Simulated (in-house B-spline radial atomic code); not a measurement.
**Cf⁴⁵⁺: ionisation energy by several methods**

How far do functionals differ on the ionisation energy of Cf⁴⁵⁺? Each run solves Cf⁴⁵⁺ and then the next ion ([Kr] 4d10 4f6).

The numbers are computed with in-house B-spline radial atomic code version 1 (scalar-relativistic (X2C), several functionals, spin-polarised; spherical all-electron atom at the radial basis limit), except any that are marked as measured or tabulated.

## 1. The atom as given

```
element       : californium (Z = 98)
charge        : +45
electrons     : 53
configuration : [Kr] 4d10 4f7
nucleus       : Fermi, rms radius 5.843 fm
```

The outer shells:

[Kr] 4d10 4f7
```
[Kr] core
4d [↑↓][↑↓][↑↓][↑↓][↑↓]
4f [↑ ][↑ ][↑ ][↑ ][↑ ][↑ ][↑ ]
```

Where spins are not typed, each open shell is filled with up spins first.

## 2. r2SCAN

Settings of the run:

```ini
Z = 98
electrons = 53.0
configuration = [Kr] 4d10 4f7
hamiltonian = x2c
method = r2scan
spin_polarised = True
nucleus = fermi
rms_radius = 5.843482606682491
mass_number = 251
atomic_mass = 251.079587171
speed_of_light = 137.035999084
```

Results of the run (chosen fields of its result record, rounded):

```text
{
  "status": "converged",
  "scf [iteration, energy, orbital gradient]": [
    [1, -31715.4142099, 0.228],
    [2, -31715.4296667, 0.00261],
    [3, -31715.4296723, 0.00117],
    [4, -31715.4296732, 0.000545],
    [5, -31715.4296734, 4.65e-05],
    [6, -31715.4296734, 1.16e-05],
    [7, -31715.4296734, 1.83e-07]
  ],
  "energy [hartree]": {"total": -31715.4296734, "kinetic": 40612.3862044, "nuclear": -79580.5480495, "coulomb": 7723.04176221, "xc": -470.309590422},
  "orbitals [hartree, bohr; first row names the columns]": [
    ["name", "occ", "eps", "<r>", "<r^2>", "<1/r>", "r_max"],
    ["1s up", 1.0, -5030.1, 0.011416, 0.00019099, 162.88, 0.0060997],
    ["1s down", 1.0, -5030.1014, 0.011416, 0.00019099, 162.88, 0.0060997],
    ["2s up", 1.0, -1021.4414, 0.05087, 0.0031446, 39.44, 0.043442],
    ["2s down", 1.0, -1021.4322, 0.050867, 0.0031443, 39.441, 0.043442],
    ["2p up", 3.0, -849.70863, 0.048387, 0.0028924, 27.036, 0.037067],
    ["2p down", 3.0, -849.69584, 0.048384, 0.0028919, 27.037, 0.037066],
    ["3s up", 1.0, -314.77781, 0.13305, 0.020429, 13.796, 0.12416],
    ["3s down", 1.0, -314.18492, 0.13287, 0.020375, 13.824, 0.12406],
    ["3p up", 3.0, -267.30599, 0.13791, 0.022189, 10.565, 0.12755],
    ["3p down", 3.0, -266.67026, 0.13768, 0.022119, 10.586, 0.12741],
    ["3d up", 5.0, -226.85376, 0.127, 0.018822, 9.4162, 0.1051],
    ["3d down", 5.0, -226.35781, 0.12673, 0.01874, 9.434, 0.10492],
    ["4s up", 1.0, -129.34095, 0.27895, 0.08787, 6.0169, 0.27112],
    ["4s down", 1.0, -128.54687, 0.27963, 0.088273, 5.9885, 0.2714],
    ["4p up", 3.0, -112.90956, 0.29722, 0.10028, 4.91, 0.28867],
    ["4p down", 3.0, -112.18893, 0.29803, 0.10079, 4.8877, 0.289],
    ["4d up", 5.0, -97.188408, 0.30217, 0.10462, 4.4071, 0.28882],
    ["4d down", 5.0, -96.454714, 0.30323, 0.10531, 4.3857, 0.2893],
    ["4f up", 7.0, -82.782867, 0.28241, 0.090777, 4.0968, 0.2411]
  ],
  "sum_r [bohr^k]": {"-1": 866.2238, "1": 10.12437, "2": 2.849956},
  "ionisation_energy [hartree]": 84.2101681
}
```

Run time: 0.39 s. Hardware: 1 thread, shared host.

The run also solves the next ion with the same method; the record keeps the difference, ionisation_energy. Meta-GGA runs start from a PBE run whose iterations are not counted.

## 3. LDA (VWN5)

The settings differ from step 2 so:

```diff
@@ -4,3 +4,3 @@
 hamiltonian = x2c
-method = r2scan
+method = lda,vwn
 spin_polarised = True
```

Main fields:

```text
{
  "status": "converged",
  "scf [iteration, energy, orbital gradient]": [
    [1, -31553.0839578, 6.3],
    [2, -31682.3888925, 1.93],
    [3, -31694.8809561, 0.694],
    [4, -31696.4306896, 0.245],
    [5, -31696.6140868, 0.0748],
    [6, -31696.6361869, 0.00201],
    [7, -31696.6361966, 8.78e-06],
    [8, -31696.6361966, 2.04e-07]
  ],
  "energy [hartree]": {"total": -31696.6361966, "kinetic": 40570.5386938, "nuclear": -79537.5667993, "coulomb": 7721.68227326, "xc": -451.290364225},
  "orbitals [hartree, bohr; first row names the columns]": [
    ["name", "occ", "eps", "<r>"],
    ["1s up", 1.0, -5021.0009, 0.011426],
    ["1s down", 1.0, -5021.0021, 0.011426],
    ["2s up", 1.0, -1018.4317, 0.050914],
    ["2s down", 1.0, -1018.4047, 0.050911],
    ["2p up", 3.0, -847.88073, 0.048392],
    ["2p down", 3.0, -847.85589, 0.048388],
    ["3s up", 1.0, -313.3598, 0.13322],
    ["3s down", 1.0, -312.92018, 0.13311],
    ["3p up", 3.0, -266.3557, 0.13799],
    ["3p down", 3.0, -265.88993, 0.13785],
    ["3d up", 5.0, -226.27249, 0.12696],
    ["3d down", 5.0, -225.89622, 0.12678],
    ["4s up", 1.0, -128.59477, 0.27909],
    ["4s down", 1.0, -127.99218, 0.27945],
    ["4p up", 3.0, -112.35138, 0.29758],
    ["4p down", 3.0, -111.79425, 0.29808],
    ["4d up", 5.0, -96.874205, 0.30241],
    ["4d down", 5.0, -96.326025, 0.3031],
    ["4f up", 7.0, -82.671675, 0.28236]
  ],
  "sum_r [bohr^k]": {"-1": 865.6836, "1": 10.12713, "2": 2.852535},
  "ionisation_energy [hartree]": 84.1124067
}
```

It took 0.24 s on 1 thread, shared host.

## 4. PW91

The settings differ from step 3 so:

```diff
@@ -4,3 +4,3 @@
 hamiltonian = x2c
-method = lda,vwn
+method = pw91,pw91
 spin_polarised = True
```

Main fields:

```text
{
  "status": "converged",
  "scf [iteration, energy, orbital gradient]": [
    [1, -31574.6729543, 6.31],
    [2, -31704.471236, 1.93],
    [3, -31716.6697897, 0.672],
    [4, -31718.1939907, 0.235],
    [5, -31718.3764105, 0.073],
    [6, -31718.3979449, 0.00183],
    [7, -31718.3979537, 1.22e-05],
    [8, -31718.3979537, 2.5e-07]
  ],
  "energy [hartree]": {"total": -31718.3979537, "kinetic": 40624.2163904, "nuclear": -79592.8084541, "coulomb": 7723.45985147, "xc": -473.265741487},
  "orbitals [hartree, bohr; first row names the columns]": [
    ["name", "occ", "eps", "<r>"],
    ["1s up", 1.0, -5025.8627, 0.011414],
    ["1s down", 1.0, -5025.8638, 0.011414],
    ["2s up", 1.0, -1019.3138, 0.050874],
    ["2s down", 1.0, -1019.2965, 0.050872],
    ["2p up", 3.0, -848.12503, 0.048378],
    ["2p down", 3.0, -848.1087, 0.048375],
    ["3s up", 1.0, -313.60591, 0.13312],
    ["3s down", 1.0, -313.17066, 0.13299],
    ["3p up", 3.0, -266.42755, 0.13794],
    ["3p down", 3.0, -265.96093, 0.13778],
    ["3d up", 5.0, -226.28897, 0.12694],
    ["3d down", 5.0, -225.92064, 0.12674],
    ["4s up", 1.0, -128.71025, 0.27895],
    ["4s down", 1.0, -128.09734, 0.27935],
    ["4p up", 3.0, -112.4159, 0.29745],
    ["4p down", 3.0, -111.85393, 0.29798],
    ["4d up", 5.0, -96.905859, 0.30234],
    ["4d down", 5.0, -96.349777, 0.3031],
    ["4f up", 7.0, -82.679296, 0.2824]
  ],
  "sum_r [bohr^k]": {"-1": 866.3971, "1": 10.12508, "2": 2.851298},
  "ionisation_energy [hartree]": 84.1194829
}
```

Run time: 0.23 s. Hardware: 1 thread, shared host.

## 5. The ladder

| method | rung | total energy (hartree) | ΔSCF (eV) | −ε highest (eV) | ΔSCF less tabulated (eV) |
| --- | --- | --- | --- | --- | --- |
| LDA (VWN5) | LDA | -31696.6362 | 2288.82 | 2249.61 (4f up) | +68.82 |
| PW91 | GGA | -31718.3980 | 2289.01 | 2249.82 (4f up) | +69.01 |
| r2SCAN | meta-GGA | -31715.4297 | 2291.48 | 2252.64 (4f up) | +71.48 |

What this shows: Against the tabulated ionisation energy, 2220 ± 110 eV (tabulated theoretical; NIST Atomic Spectra Database), the best here is LDA (VWN5) (+68.82 eV) and the worst r2SCAN (+71.48 eV, or 3.2 %). Mean absolute error by rung (exchange-only levels left out): LDA 68.82 eV, GGA 69.01 eV, meta-GGA 71.48 eV. The table's own uncertainty is as large as these misses, so the order means little. All methods miss on the same side by much the same amount, which points to something that they share. Relativistic terms that these runs lack can be as large as the gaps between close methods, so the nearest may be so by luck. Spin-orbit coupling is left out. Open shells are averaged (over orientations, and over spins where the run is restricted), while tables refer to the lowest levels.

Members of this set that are not shown: 4 used exact exchange with fractional occupations of an open shell, which is unsound here.

What each method cost (CPU seconds, one thread, shared host; runs marked * also made radial tables):

| method | CPU time | miss (eV) |
| --- | --- | --- |
| PW91 | 0.22 s | +69.01 |
| LDA (VWN5) | 0.24 s | +68.82 |
| r2SCAN | 0.38 s | +71.48 |
